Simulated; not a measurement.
**CsKICl: a relaxation**

Aim: relax the cell and atoms of CsKICl.

Program: an electronic-structure code. Level of theory: DFT LDA, scalar-relativistic, plane waves, PAW. These are calculated values, not measurements.

## (1) The system as given

It takes space group P4/mmm (No. 123, tetragonal). The conventional cell has a = 4.991 Å, b = 4.991 Å, c = 7.509 Å, α = 90.00°, β = 90.00°, γ = 90.00°. Around K (site symmetry 4/mmm) lie 4 I at 3.53 Å and 2 Cl at 3.75 Å. Cs (site symmetry 4/mmm) is surrounded by 4 Cl at 3.53 Å and 2 I at 3.75 Å. I (site symmetry 4/mmm) has 4 K at 3.53 Å and 2 Cs at 3.75 Å as nearest neighbours. Cl (site symmetry 4/mmm) has 4 Cs at 3.53 Å and 2 K at 3.75 Å as nearest neighbours.

Structure file:

```cif
data_structure
_symmetry_space_group_name_H-M 'P4/mmm'
_symmetry_Int_Tables_number 123
_cell_length_a 4.9911
_cell_length_b 4.9911
_cell_length_c 7.5094
_cell_angle_alpha 90.000
_cell_angle_beta 90.000
_cell_angle_gamma 90.000
_cell_volume 187.07
loop_
_atom_site_label
_atom_site_type_symbol
_atom_site_symmetry_multiplicity
_atom_site_Wyckoff_symbol
_atom_site_fract_x
_atom_site_fract_y
_atom_site_fract_z
_atom_site_occupancy
K1 K 1 a 0.00000 0.00000 0.00000 1
Cs1 Cs 1 d 0.50000 0.50000 0.50000 1
I1 I 1 c 0.50000 0.50000 0.00000 1
Cl1 Cl 1 b 0.00000 0.00000 0.50000 1
```

Source of the structure: the Materials Project (structure only).

## (2) A first look at the start

input.yaml reads:

```yaml
crystal:
  lattice:
    - [4.991113, 0.0, 0.0]
    - [0.0, 4.991113, 0.0]
    - [0.0, 0.0, 7.509419]
  atoms:
    - { symbol: K, position: [0.0, 0.0, 0.0] }
    - { symbol: Cs, position: [0.5, 0.5, 0.5] }
    - { symbol: I, position: [0.5, 0.5, 0.0] }
    - { symbol: Cl, position: [0.0, 0.0, 0.5] }
basis:
  ecutwfc: 420
kpoints:
  mp_grid: { grid: [4, 4, 4] }
hamiltonian:
  xc: lda
scf:
  occupations: { method: gaussian, width: 0.1 }
output:
  forces: true
  stress: true
  eigenvalues: true
```

Started as:

```sh
dft run input.yaml --threads 1 --pin off --max-ram 2560MiB --backend cpu --events-out ev --progress --plain --runs-dir out
```

The log of the run, shortened:

```text
Warning: RAYON_NUM_THREADS=1 ignored (pool sized by the plan → 1); use --threads N
[...]
Pseudopotentials: kind: paw
Pseudopotential: K, paw, valence charge 9, recommended cutoff 420 eV (normal), K.paw
Pseudopotential: Cs, paw, valence charge 9, recommended cutoff 420 eV (normal), Cs.paw
Pseudopotential: I, paw, valence charge 17, recommended cutoff 420 eV (normal), I.paw
Pseudopotential: Cl, paw, valence charge 7, recommended cutoff 420 eV (normal), Cl.paw
Functional definition: SPW92
[...]
Crystal: 4 atoms, lattice volume = 187.069 Å³
Basis set: ecut = 420 eV, 3693 PW (Γ)
Bands: 26, of which v1, the nominal top of the filled ones, is band 21 counted from 1 (20 counted from 0)
Symmetry: 16 space group operations
[...]
SCF converged after 7 iterations
Free energy (F): -15407.679902 eV
[...]
E sigma→0 (E₀):  -15407.679902 eV
Fermi energy:    2.910794 eV
[...]
--- Forces (eV/Å), atoms counted from 1 ---
  atom   1  K     -0.00000000     0.00000000     0.00000000
  atom   2  Cs     0.00000000    -0.00000000    -0.00000000
  atom   3  I     -0.00000000    -0.00000000    -0.00000000
  atom   4  Cl     0.00000000     0.00000000     0.00000000
[...]
--- Stress (GPa, compression-positive) ---
       -1.758984       0.000000      -0.000000
        0.000000      -1.758984       0.000000
       -0.000000       0.000000      -1.455560
  P = ⅓ Tr σ = -1.6578 GPa (-16.578 kbar)
--- Band table (eV; the first three rows and the last of 18) ---
[... band rows left out ...]
[...]
```

Run time: 4.6 s. Hardware: 1 thread of Arm Neoverse V2, shared host; peak memory 0.42 GiB.

Read-out: pressure -1.7 GPa, largest force 0.00 eV/Å, gap on this mesh 3.72 eV. By this gap the next run takes a mesh of 6×6×4 and a smearing of 0.02 eV.

[end of part 1 of 3]
